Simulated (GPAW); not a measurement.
**Si: single point with LDA**

The system is Si.

```
Si
1.0
     0.00000    2.65990    4.64324
     2.42227    0.00000    4.64324
     2.42227    2.65990    0.00000
Si
4
Direct
  0.22023 0.22023 0.77977
  0.77977 0.77977 0.22023
  0.27261 0.72739 0.27261
  0.72739 0.27261 0.72739
```

This isn't the form of Si at room conditions, which is diamond.

- Program: GPAW 26.7.0
- Task: single point
- Functional: LDA
- Potentials or basis: the program's PAW data sets (release 1.2.1) made for this functional
- Cutoff: 450 eV
- Basis: pw
- k mesh: 7 × 7 × 7
- Occupations: fermi-dirac, width 0.05 eV
- Spin: no spin polarisation
- Maxiter: 120
- Convergence: default

| Property | Result |
| --- | --- |
| Pressure | -0.4 GPa |
| Largest force | 0.108 eV/Å |
| Band gap on the k mesh | none (metal or under the smearing width) |

Forces in eV/Å, atoms in the order of the input:
```
Si   0.000  0.000  0.108
Si   0.000  0.000 -0.108
Si   0.000 -0.036  0.000
Si   0.000  0.036  0.000
```

Stress tensor (GPa, compression positive):
```
 0.41  0.00  0.00
 0.00 -0.28  0.00
 0.00  0.00 -1.24
```

Levels at points of the mesh, in eV from the Fermi level:
| k point | band 5 | band 6 | band 7 | band 8 | band 9 | band 10 | band 11 | band 12 |
| --- | --- | --- | --- | --- | --- | --- | --- | --- |
| (0.00, 0.00, 0.00) | -2.26 | -2.24 | -1.92 | -1.89 | -1.42 | 1.26 | 1.85 | 5.00 |

It took 44 s on 1 thread of Arm Neoverse V1 (shared host), peak memory 0.18 GiB.

Caveat: the cutoff is short for stress and forces, so pressures can be off by a GPa or more; the program warned that so skewed a cell can give wrong results.
